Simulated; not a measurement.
**Ti2AlC: vibrations against volume**

The task, for Ti2AlC: derive Grüneisen parameters.

Program: an electronic-structure code. Level of theory: DFT LDA, scalar-relativistic, plane waves, PAW. These are calculated values, not measurements.

3 further runs of the same task are left out: 3 set aside as unsound or not needed.

**1. Starting point**

It takes space group P6_3/mmc (No. 194, hexagonal). Conventional cell: a = 3.013 Å, b = 3.013 Å, c = 13.523 Å, α = 90.00°, β = 90.00°, γ = 120.00°. Ti (site symmetry 3m) has 3 C at 2.08 Å as nearest neighbours. Al (site symmetry -6m2) has 6 Ti at 2.84 Å and 6 Al at 3.01 Å as nearest neighbours. C (site symmetry -3m) is surrounded by 6 Ti at 2.08 Å.

Coordinates:

```
CELL_PARAMETERS angstrom
3.01301 0.00000 0.00000
-1.50650 2.60934 0.00000
0.00000 0.00000 13.52335
ATOMIC_POSITIONS crystal
Ti 0.33333 0.66667 0.08371
Ti 0.66667 0.33333 0.58371
Ti 0.66667 0.33333 0.91629
Ti 0.33333 0.66667 0.41629
Al 0.33333 0.66667 0.75000
Al 0.66667 0.33333 0.25000
C 0.00000 0.00000 0.00000
C 0.00000 0.00000 0.50000
```

It goes back to an entry of the Materials Project, which need not be the stable form.

This cell was relaxed beforehand with the same method: volume 13.29 Å³/atom, gap on the mesh none (metal).

**2. The cell at 0.98 of its volume**

input.yaml

```yaml
crystal:
  lattice:
    - [2.9927831151, 0.0, 0.0]
    - [-1.4963915575, 2.5918262057, 0.0]
    - [0.0, 0.0, 13.432586366]
  atoms:
    - { symbol: Ti, position: [0.3333333333, 0.6666666667, 0.0837077118] }
    - { symbol: Ti, position: [0.6666666667, 0.3333333333, 0.5837077118] }
    - { symbol: Ti, position: [0.6666666667, 0.3333333333, 0.9162922882] }
    - { symbol: Ti, position: [0.3333333333, 0.6666666667, 0.4162922882] }
    - { symbol: Al, position: [0.3333333333, 0.6666666667, 0.75] }
    - { symbol: Al, position: [0.6666666667, 0.3333333333, 0.25] }
    - { symbol: C, position: [0.0, 0.0, 0.0] }
    - { symbol: C, position: [0.0, 0.0, 0.5] }
basis:
  ecutwfc: 420
kpoints:
  mp_grid: { grid: [12, 12, 4] }
hamiltonian:
  xc: lda
scf:
  occupations: { method: fermi_dirac, width: 0.15 }
output:
  forces: true
  stress: true
  eigenvalues: true
relax:
  adjacent_minimum: "off"
  f_tol: 0.001
  max_steps: 60
  cell: { stress_tol: 0.01, fix: [volume] }
```

Launch:

```console
dft run input.yaml --threads 2 --pin off --max-ram 6144MiB --backend cpu --events-out ev --progress --plain --runs-dir out
```

Output:

```text
Warning: RAYON_NUM_THREADS=2 ignored (pool sized by the plan → 2); use --threads N
band count auto-derived: 40 (N_el = 62.0; filled up to band 31; 39 by the electrons, moments and atoms)
Engine: dft, x86_64-unknown-linux-gnu
Pseudopotentials: kind: paw
Pseudopotential: Ti, paw, valence charge 12, recommended cutoff 420 eV (normal), Ti.paw
Pseudopotential: Al, paw, valence charge 3, recommended cutoff 420 eV (normal), Al.paw
Pseudopotential: C, paw, valence charge 4, recommended cutoff 420 eV (normal), C.paw
Functional definition: SPW92
  exchange = slater_x
  correlation = pw_c
Crystal: 8 atoms, lattice volume = 104.194 Å³
Basis set: ecut = 420 eV, 1965 PW (Γ)
Bands: 40, of which v1, the nominal top of the filled ones, is band 31 counted from 1 (30 counted from 0)
Symmetry: 24 space group operations
Space group: P63/mmc (ITA 194), of the structure as read, at distance tolerance 4.7e-5 Å
k-points: 57 of 576
Non-local potential: Ti, projectors of the file, l = 0: 3, l = 1: 2, l = 2: 3, l = 3: 1
Non-local potential: Al, projectors of the file, l = 0: 2, l = 1: 2, l = 2: 1
Non-local potential: C, projectors of the file, l = 0: 2, l = 1: 2, l = 2: 1
PAW form: soft (Blöchl's): semilocal exchange-correlation on the pseudo side does not see the compensation charge
PAW frozen core: Ti, regenerated for the run's functional, and the local potential with it (the file was generated under x = pbe(κ = 0.804, μ = 0.2195149727645171), c = pbe(β = 0.06672455060314922))
PAW frozen core: Al, regenerated for the run's functional, and the local potential with it (the file was generated under x = pbe(κ = 0.804, μ = 0.2195149727645171), c = pbe(β = 0.06672455060314922))
PAW frozen core: C, regenerated for the run's functional, and the local potential with it (the file was generated under x = pbe(κ = 0.804, μ = 0.2195149727645171), c = pbe(β = 0.06672455060314922))
PAW one-centre angular grid: Ti, 590 points (default); XC on 64 Gauss nodes
PAW one-centre angular grid: Al, 110 points (default); XC on 64 Gauss nodes
PAW one-centre angular grid: C, 110 points (default); XC on 64 Gauss nodes
Initial density: superposition of atomic densities (neutral atoms: chi_scale 0, normalization atom), corrected by the library's trained network
Initial wavefunctions: pseudopotential atomic-orbital guess
Functional: x = slater, c = lda
SCF iter   1: F=—  HF=-11319.218155 eV  |F-HF|=—  |Δ(HF+E_count)|=         —  Δρ=5.99e-3  dr2=2.12e-2  ethr=1.77e-3  ⟨swp⟩=5.8  Hψ=9297  notcnv=0
preconditioner: auto → Kerker (q_TF=auto, 2.502 Å⁻¹)  [metal: Δε(μ)=0.035 eV  Ē_g=5.712 eV  σ=0.150 eV  W_gap=0.06  n_scr=28 (ndim 8)  ℏωp=19.9 eV  f_vac=0.000  D(μ)=3.02/eV (n_scr^D=8)]
SCF iter   2: F=—  HF=-11319.213314 eV  |F-HF|=—  |Δ(HF+E_count)|=   4.84e-3  Δρ=3.12e-3  dr2=7.21e-3  ethr=3.42e-5  ⟨swp⟩=1.9  Hψ=3252  notcnv=0
SCF iter   3: F=—  HF=-11319.211538 eV  |F-HF|=—  |Δ(HF+E_count)|=   1.78e-3  Δρ=7.79e-4  dr2=7.82e-4  ethr=1.16e-5  ⟨swp⟩=2.4  Hψ=3048  notcnv=0
SCF iter   4: F=—  HF=-11319.211337 eV  |F-HF|=—  |Δ(HF+E_count)|=   2.00e-4  Δρ=1.94e-4  dr2=8.01e-5  ethr=1.26e-6  ⟨swp⟩=2.0  Hψ=3015  notcnv=0
SCF iter   5: F=—  HF=-11319.211314 eV  |F-HF|=—  |Δ(HF+E_count)|=   2.28e-5  Δρ=3.72e-5  dr2=2.61e-6  ethr=1.29e-7  ⟨swp⟩=2.0  Hψ=3029  notcnv=0
SCF iter   6: F=—  HF=-11319.211314 eV  |F-HF|=—  |Δ(HF+E_count)|=   3.83e-7  Δρ=8.63e-6  dr2=1.26e-7  ethr=4.20e-9  ⟨swp⟩=2.0  Hψ=2938  notcnv=0
SCF iter   7: F=-11319.211314 eV  HF=-11319.211314 eV  |F-HF|=8.04e-9  |Δ(HF+E_count)|=   3.04e-8  Δρ=2.19e-6  dr2=9.33e-9  ethr=1.61e-10  ⟨swp⟩=5.1  Hψ=7395  notcnv=0
SCF 1 converged in 7 iterations: F = -11319.211314 eV  dr2 = 9.33e-9
relax step   1: F+E_penalty+E_count = -11319.21131407 eV  Δ(F+E_penalty+E_count) = +0.000e0 eV  max|allowed force component| = 2.136e-1 eV/Å  Δτ_max = 0.0000 Å  P = +3.762 GPa  Ω = 104.194 Å³  fix = [volume]  reactions: volume +3.762 GPa  (7 SCF iters, dr2 threshold 1.00e-7 eV, accepted)
Initial density: handed on by an earlier stage of this run
Initial wavefunctions: those handed on with the density
iter 1 solved again at ethr=2.63e-5 eV; its pass at ethr=3.10e-3 eV (dr2=1.63e-2 eV) is discarded
SCF iter   1: F=—  HF=-11319.217473 eV  |F-HF|=—  |Δ(HF+E_count)|=         —  Δρ=1.89e-3  dr2=1.51e-2  ethr=2.63e-5  ⟨swp⟩=1.4  Hψ=8786  notcnv=0
preconditioner: auto → Kerker (q_TF=auto, 2.502 Å⁻¹)  [metal: Δε(μ)=0.074 eV  Ē_g=5.673 eV  σ=0.150 eV  W_gap=0.12  n_scr=28 (ndim 8)  ℏωp=19.9 eV  f_vac=0.000  D(μ)=3.12/eV (n_scr^D=8)]
SCF iter   2: F=—  HF=-11319.215819 eV  |F-HF|=—  |Δ(HF+E_count)|=   1.65e-3  Δρ=9.16e-4  dr2=5.30e-3  ethr=2.44e-5  ⟨swp⟩=1.4  Hψ=2315  notcnv=0
SCF iter   3: F=—  HF=-11319.215001 eV  |F-HF|=—  |Δ(HF+E_count)|=   8.19e-4  Δρ=2.29e-4  dr2=2.90e-4  ethr=8.55e-6  ⟨swp⟩=2.0  Hψ=2618  notcnv=0
SCF iter   4: F=—  HF=-11319.214949 eV  |F-HF|=—  |Δ(HF+E_count)|=   5.17e-5  Δρ=8.39e-5  dr2=1.38e-5  ethr=4.68e-7  ⟨swp⟩=2.0  Hψ=2945  notcnv=0
iter 5 did not close the SCF: its close was put off for the readings that it lacked (scf_convergence_deferred on its scf_iter line)
SCF iter   5: F=-11319.214946 eV  HF=-11319.214946 eV  |F-HF|=1.84e-7  |Δ(HF+E_count)|=   3.17e-6  Δρ=2.28e-5  dr2=4.15e-7  ethr=2.23e-8  ⟨swp⟩=2.0  Hψ=3203  notcnv=0
SCF iter   6: F=-11319.214946 eV  HF=-11319.214946 eV  |F-HF|=5.40e-9  |Δ(HF+E_count)|=   7.75e-8  Δρ=3.88e-6  dr2=1.50e-8  ethr=6.70e-10  ⟨swp⟩=3.5  Hψ=8348  notcnv=0
SCF 2 converged in 6 iterations: F = -11319.214946 eV  dr2 = 1.50e-8
relax step   2: F+E_penalty+E_count = -11319.21494590 eV  Δ(F+E_penalty+E_count) = -3.632e-3 eV  max|allowed force component| = 5.836e-3 eV/Å  Δτ_max = 0.0088 Å  P = +3.190 GPa  Ω = 104.194 Å³  energy of the carried Pulay correction = +7.077e-17 eV  fix = [volume]  reactions: volume +3.190 GPa  (6 SCF iters, dr2 threshold 8.00e-7 eV, accepted)
iter 1 solved again at ethr=5.72e-8 eV; its pass at ethr=3.10e-3 eV (dr2=3.55e-5 eV) is discarded
SCF iter   1: F=—  HF=-11319.214984 eV  |F-HF|=—  |Δ(HF+E_count)|=         —  Δρ=1.05e-4  dr2=3.37e-5  ethr=5.72e-8  ⟨swp⟩=2.1  Hψ=10391  notcnv=0
preconditioner: auto → Kerker (q_TF=auto, 2.502 Å⁻¹)  [metal: Δε(μ)=0.022 eV  Ē_g=5.680 eV  σ=0.150 eV  W_gap=0.04  n_scr=28 (ndim 8)  ℏωp=19.9 eV  f_vac=0.000  D(μ)=3.13/eV (n_scr^D=8)]
SCF iter   2: F=—  HF=-11319.214980 eV  |F-HF|=—  |Δ(HF+E_count)|=   4.11e-6  Δρ=5.59e-5  dr2=1.29e-5  ethr=5.44e-8  ⟨swp⟩=1.2  Hψ=2294  notcnv=0
SCF iter   3: F=—  HF=-11319.214978 eV  |F-HF|=—  |Δ(HF+E_count)|=   2.54e-6  Δρ=1.41e-5  dr2=1.01e-6  ethr=2.08e-8  ⟨swp⟩=2.2  Hψ=2775  notcnv=0
iter 4 did not close the SCF: its close was put off for the readings that it lacked (scf_convergence_deferred on its scf_iter line)
SCF iter   4: F=-11319.214977 eV  HF=-11319.214978 eV  |F-HF|=3.46e-8  |Δ(HF+E_count)|=   2.11e-7  Δρ=5.48e-6  dr2=4.39e-8  ethr=1.63e-9  ⟨swp⟩=2.0  Hψ=2850  notcnv=0
iter 5 did not close the SCF: its close was put off for the readings that it lacked (scf_convergence_deferred on its scf_iter line)
SCF iter   5: F=-11319.214978 eV  HF=-11319.214978 eV  |F-HF|=1.97e-9  |Δ(HF+E_count)|=   9.50e-9  Δρ=2.05e-6  dr2=3.15e-9  ethr=7.08e-11  ⟨swp⟩=2.2  Hψ=3384  notcnv=0
SCF iter   6: F=-11319.214978 eV  HF=-11319.214978 eV  |F-HF|=5.28e-11  |Δ(HF+E_count)|=  6.49e-10  Δρ=3.89e-7  dr2=1.24e-10  ethr=5.08e-12  ⟨swp⟩=1.6  Hψ=6635  notcnv=0
SCF 3 converged in 6 iterations: F = -11319.214978 eV  dr2 = 1.24e-10
relax step   3: F+E_penalty+E_count = -11319.21497751 eV  Δ(F+E_penalty+E_count) = -3.161e-5 eV  max|allowed force component| = 2.610e-4 eV/Å  Δτ_max = 0.0001 Å  P = +3.194 GPa  Ω = 104.194 Å³  fix = [volume]  reactions: volume +3.194 GPa  (6 SCF iters, dr2 threshold 7.00e-8 eV, accepted)
iter 1 solved again at ethr=3.86e-9 eV; its pass at ethr=3.10e-3 eV (dr2=2.39e-6 eV) is discarded
SCF iter   1: F=—  HF=-11319.215002 eV  |F-HF|=—  |Δ(HF+E_count)|=         —  Δρ=4.55e-5  dr2=2.35e-6  ethr=3.86e-9  ⟨swp⟩=2.7  Hψ=10613  notcnv=0
preconditioner: auto → Kerker (q_TF=auto, 2.502 Å⁻¹)  [metal: Δε(μ)=0.024 eV  Ē_g=5.681 eV  σ=0.150 eV  W_gap=0.04  n_scr=28 (ndim 8)  ℏωp=19.9 eV  f_vac=0.000  D(μ)=3.13/eV (n_scr^D=8)]
SCF iter   2: F=—  HF=-11319.215002 eV  |F-HF|=—  |Δ(HF+E_count)|=   4.99e-7  Δρ=2.20e-5  dr2=7.23e-7  ethr=3.79e-9  ⟨swp⟩=2.4  Hψ=3026  notcnv=0
SCF iter   3: F=—  HF=-11319.215001 eV  |F-HF|=—  |Δ(HF+E_count)|=   1.81e-7  Δρ=5.22e-6  dr2=9.45e-8  ethr=1.17e-9  ⟨swp⟩=2.5  Hψ=3070  notcnv=0
iter 4 did not close the SCF: its close was put off for the readings that it lacked (scf_convergence_deferred on its scf_iter line)
SCF iter   4: F=-11319.215001 eV  HF=-11319.215001 eV  |F-HF|=3.87e-9  |Δ(HF+E_count)|=   2.11e-8  Δρ=1.53e-6  dr2=4.67e-9  ethr=1.52e-10  ⟨swp⟩=2.0  Hψ=2913  notcnv=0
iter 5 did not close the SCF: its close was put off for the readings that it lacked (scf_convergence_deferred on its scf_iter line)
SCF iter   5: F=-11319.215001 eV  HF=-11319.215001 eV  |F-HF|=2.27e-10  |Δ(HF+E_count)|=   1.14e-9  Δρ=5.32e-7  dr2=3.19e-10  ethr=7.54e-12  ⟨swp⟩=2.6  Hψ=4039  notcnv=0
SCF iter   6: F=-11319.215001 eV  HF=-11319.215001 eV  |F-HF|=3.64e-12  |Δ(HF+E_count)|=  5.64e-11  Δρ=9.42e-8  dr2=1.15e-11  ethr=1.00e-12  ⟨swp⟩=1.2  Hψ=5809  notcnv=0
SCF 4 converged in 6 iterations: F = -11319.215001 eV  dr2 = 1.15e-11
relax step   4: F+E_penalty+E_count = -11319.21500134 eV  Δ(F+E_penalty+E_count) = -2.383e-5 eV  max|allowed force component| = 3.494e-5 eV/Å  Δτ_max = 0.0001 Å  P = +3.199 GPa  Ω = 104.194 Å³  energy of the carried Pulay correction = +1.168e-15 eV  fix = [volume]  reactions: volume +3.199 GPa  (6 SCF iters, dr2 threshold 2.88e-8 eV, accepted)
Initial wavefunctions: pseudopotential atomic-orbital guess (no wavefunctions were taken with the density)
iter 1 solved again at ethr=2.30e-8 eV; its pass at ethr=3.10e-3 eV (dr2=1.43e-5 eV) is discarded
SCF iter   1: F=—  HF=-11319.215017 eV  |F-HF|=—  |Δ(HF+E_count)|=         —  Δρ=1.54e-6  dr2=2.88e-10  ethr=2.30e-8  ⟨swp⟩=3.4  Hψ=14579  notcnv=0
eigensolver tolerance schedule: the retry pair's looser diagonalisation over-reported the residual by 49549.88 of it (diagonalisation noise at 0.58 of the residual, at the tolerance the schedule requests for it); recorded, not acted on — ethr = c·dr2/N_el stays at c = 1.0e-1
SCF iter   2: F=—  HF=-11319.215015 eV  |F-HF|=—  |Δ(HF+E_count)|=   2.14e-6  Δρ=8.21e-7  dr2=8.81e-11  ethr=1.00e-12  ⟨swp⟩=3.5  Hψ=5167  notcnv=0
SCF iter   3: F=—  HF=-11319.215015 eV  |F-HF|=—  |Δ(HF+E_count)|=  1.42e-10  Δρ=1.08e-7  dr2=5.57e-12  ethr=1.00e-12  ⟨swp⟩=1.0  Hψ=2280  notcnv=0
iter 4 did not close the SCF: its close was put off for the readings that it lacked (scf_convergence_deferred on its scf_iter line)
SCF iter   4: F=-11319.215015 eV  HF=-11319.215015 eV  |F-HF|=5.46e-12  |Δ(HF+E_count)|=  3.64e-12  Δρ=3.15e-8  dr2=5.64e-13  ethr=1.00e-12  ⟨swp⟩=1.0  Hψ=2280  notcnv=0
iter 5 did not close the SCF: its close was put off for the readings that it lacked (scf_convergence_deferred on its scf_iter line)
SCF iter   5: F=-11319.215015 eV  HF=-11319.215015 eV  |F-HF|=0.00e0  |Δ(HF+E_count)|=  1.82e-12  Δρ=9.68e-9  dr2=4.91e-14  ethr=1.00e-12  ⟨swp⟩=1.0  Hψ=2280  notcnv=0
iter 6 did not close the SCF: its close was put off for the readings that it lacked (scf_convergence_deferred on its scf_iter line)
SCF iter   6: F=-11319.215015 eV  HF=-11319.215015 eV  |F-HF|=0.00e0  |Δ(HF+E_count)|=    0.00e0  Δρ=2.59e-9  dr2=9.00e-15  ethr=1.00e-12  ⟨swp⟩=1.0  Hψ=2280  notcnv=0
iter 7 did not close the SCF: its close was put off for the readings that it lacked (scf_convergence_deferred on its scf_iter line)
SCF iter   7: F=-11319.215015 eV  HF=-11319.215015 eV  |F-HF|=0.00e0  |Δ(HF+E_count)|=  1.82e-12  Δρ=1.21e-9  dr2=1.79e-15  ethr=1.00e-12  ⟨swp⟩=1.0  Hψ=2280  notcnv=0
SCF iter   8: F=-11319.215015 eV  HF=-11319.215015 eV  |F-HF|=3.64e-12  |Δ(HF+E_count)|=    0.00e0  Δρ=2.40e-10  dr2=7.91e-17  ethr=1.00e-12  ⟨swp⟩=2.1  Hψ=5467  notcnv=0
SCF 5 converged in 8 iterations: F = -11319.215015 eV  dr2 = 7.91e-17
relax step   5: F+E_penalty+E_count = -11319.21501494 eV  Δ(F+E_penalty+E_count) = -1.360e-5 eV  max|allowed force component| = 3.926e-5 eV/Å  Δτ_max = 0.0000 Å  P = +3.199 GPa  Ω = 104.194 Å³  fix = [volume]  reactions: volume +3.199 GPa  stress off target by 5.55e-4 GPa on what of the cell is left free  SCF on the basis re-selected at this cell (its energy is not comparable with the rows above)  (8 SCF iters)
basis re-selected at this cell: Δ(F+E_penalty+E_count) = -1.360e-5 eV, ΔP = +0.000 GPa vs the last step (what re-selecting the basis moved, of the pressure what is left beyond the Pulay correction that the steps carried, after the strain that the cell walked since its last selection, with what the two solves' SCF thresholds leave and, on support functions, any second-order correction that the steps lacked; it is no measure of the basis error at this ecutwfc). This SCF's stress stands 5.55e-4 GPa from its target on what of the cell is left free (relax.cell.stress_tol is 1.00e-2 GPa) and its largest allowed force component is 3.93e-5 eV/Å (relax.f_tol is 1.00e-3 eV/Å): within both
SCF converged after 8 iterations
Free energy (F): -11319.215015 eV
Harris-Foulkes:  -11319.215015 eV  (|F-HF|=3.64e-12)
Internal energy: -11318.972450 eV  (E = F + TS)
E sigma→0 (E₀):  -11319.093733 eV
Entropy (-TS):   -0.242564 eV (-30.321 meV/atom)
Fermi energy:    12.104176 eV
--- Per-component energies (eV) ---
  E_band       = -580.452299
  E_kinetic    = 1328.783191
  E_local      = -5414.547273  (includes V_loc(G=0)·N_el)
  E_nonlocal   = 120.960099
  E_hartree    = 2383.293592
  E_xc         = -569.031772
  E_vxc        = -674.620433  (∫ρ·V_xc dr)
  E_paw        = -5064.844227  (= ΣΔE_a)
  E_vpaw       = -707.615485  (= ΣTr[D̂ρ^β])
  E_aug_tail   = 0.000418  (compensation charges beyond the density's cutoff)
  E_ewald      = -4105.127377
  E_core_change = 1.540899  (= ΣΔE_core)
  E_smearing   = -0.242564  (= −TS)
  E_closure    = -0.000000  (closes the sum)
  Σ components = -11319.215015   (vs F -11319.215015, Δ=0.00e0)
--- Forces (eV/Å), atoms counted from 1 ---
  atom   1  Ti    -0.00000000    -0.00000000    -0.00003926
  atom   2  Ti     0.00000000     0.00000000    -0.00003926
  atom   3  Ti     0.00000000     0.00000000     0.00003926
  atom   4  Ti    -0.00000000    -0.00000000     0.00003926
  atom   5  Al     0.00000000    -0.00000000    -0.00000000
  atom   6  Al    -0.00000000     0.00000000     0.00000000
  atom   7  C     -0.00000000     0.00000000     0.00000000
  atom   8  C      0.00000000     0.00000000     0.00000000
  max |Σ_I F_I| component: 9.25e-17 eV/Å
--- Stress (GPa, compression-positive) ---
        3.199456       0.000000       0.000000
        0.000000       3.199456       0.000000
        0.000000       0.000000       3.198623
  P = ⅓ Tr σ = 3.1992 GPa (31.992 kbar)
--- Band table (eV; the first three rows and the last of 57) ---
  k-point 0: bands = ["-43.6520", "-43.6519", "-43.5595", "-43.5594", "-20.5592", "-20.5556", "-20.0856", "-20.0817", "-19.9786", "-19.9786", "-19.9785", "-19.9785", "-19.9213", "-19.9213", "-19.9212", "-19.9212", "0.9675", "1.0783", "4.0185", "4.5639", "6.6337", "7.5513", "9.7648", "9.7648", "9.7685", "9.7685", "9.9411", "10.7913", "12.4650", "12.7950", "13.0725", "13.0725", "13.0944", "13.0944", "14.0727", "14.0727", "14.1253", "14.1253", "14.9238", "14.9238"]
  k-point 1: bands = ["-43.6520", "-43.6519", "-43.5595", "-43.5594", "-20.5587", "-20.5562", "-20.0851", "-20.0823", "-19.9786", "-19.9786", "-19.9785", "-19.9785", "-19.9213", "-19.9213", "-19.9213", "-19.9213", "0.9827", "1.0610", "4.0869", "4.4677", "6.7711", "7.4098", "9.7653", "9.7653", "9.7679", "9.7679", "10.0748", "10.6666", "12.5277", "12.7571", "13.0757", "13.0757", "13.0912", "13.0912", "14.0800", "14.0800", "14.1171", "14.1171", "14.9343", "14.9343"]
  k-point 2: bands = ["-43.6519", "-43.6519", "-43.5595", "-43.5595", "-20.5574", "-20.5574", "-20.0837", "-20.0837", "-19.9785", "-19.9785", "-19.9785", "-19.9785", "-19.9213", "-19.9213", "-19.9213", "-19.9213", "1.0208", "1.0208", "4.2643", "4.2643", "7.0887", "7.0887", "9.7666", "9.7666", "9.7666", "9.7666", "10.3750", "10.3750", "12.6540", "12.6540", "13.0834", "13.0834", "13.0834", "13.0834", "14.0982", "14.0982", "14.0982", "14.0982", "14.9589", "14.9589"]
  k-point 56: bands = ["-43.5305", "-43.5305", "-43.5305", "-43.5305", "-20.3901", "-20.3901", "-20.3894", "-20.3894", "-20.3887", "-20.3887", "-20.1958", "-20.1958", "-20.0936", "-20.0936", "-20.0927", "-20.0927", "2.6836", "2.6836", "8.2177", "8.2177", "8.2706", "8.2706", "9.3433", "9.3433", "9.9032", "9.9032", "10.4706", "10.4706", "10.8760", "10.8760", "11.4277", "11.4277", "12.4567", "12.4567", "14.0871", "14.0871", "14.7228", "14.7228", "15.1533", "15.1533"]
--- Relaxed structure (4 steps of the walk, 4 accepted, 1 SCFs on fresh bases) ---
  F+E_penalty+E_count = -11319.21501494 eV   max|allowed force component| = 3.926e-5 eV/Å   (the final SCF, on the basis selected at the relaxed cell)
  cell:  # Å, volume = 104.1935 Å³
    - [2.993654704191038, -2.8875970014097986e-11, 0.0]
    - [-1.496827352070512, 2.592581024002666, 0.0]
    - [0.0, 0.0, 13.424765830548948]
  atoms:
    - { symbol: Ti, position: [0.33333333333333326, 0.6666666666666665, 0.08435891968732843] }
    - { symbol: Ti, position: [0.6666666666666665, 0.3333333333333332, 0.5843589196873286] }
    - { symbol: Ti, position: [0.6666666666666665, 0.3333333333333332, 0.9156410803126717] }
    - { symbol: Ti, position: [0.33333333333333326, 0.6666666666666665, 0.4156410803126716] }
    - { symbol: Al, position: [0.33333333333333326, 0.6666666666666665, 0.75] }
    - { symbol: Al, position: [0.6666666666666665, 0.3333333333333332, 0.25] }
    - { symbol: C, position: [-1.282829609596809e-34, -1.1378387257916643e-34, 5.044645456504338e-22] }
    - { symbol: C, position: [5.101244948381769e-35, 4.102411732451438e-35, 0.5] }
```

Wall time 31 s (2 threads of Oxide Virtual Turin-like (Zen 5), shared host); peak memory 0.56 GiB.

Relaxation path:

| step | E - E(step 1) (eV/cell) | largest force component (eV/Å) | pressure (GPa) | volume (Å³) |
| --- | --- | --- | --- | --- |
| 1 | 0.0000 | 0.2136 | 3.76 | 104.19 |
| 2 | -0.0036 | 0.0058 | 3.19 | 104.19 |
| 3 | -0.0037 | 0.0003 | 3.19 | 104.19 |
| 4 | -0.0037 | 0.0000 | 3.20 | 104.19 |
| 5 | -0.0037 | 0.0000 | 3.20 | 104.19 |

Step 1 is the start. Step 5 repeats the geometry before it on a plane-wave basis chosen anew for that cell, so its energy need not be comparable with the rows above.

|  | before | after | change |
| --- | --- | --- | --- |
| a (Å) | 2.993 | 2.994 | 0.0 % |
| b (Å) | 2.993 | 2.994 | 0.0 % |
| c (Å) | 13.433 | 13.425 | -0.1 % |
| volume (Å³/atom) | 13.02 | 13.02 | 0.0 % |
| shortest distance (Å) | 2.062 | 2.066 | +0.2 % |
| space group (0.01 Å) | P6_3/mmc | P6_3/mmc | same |

The run keeps the 24 symmetry operations of the start, so it could not have lowered the symmetry.

(Part 1 of 3 ends here.)
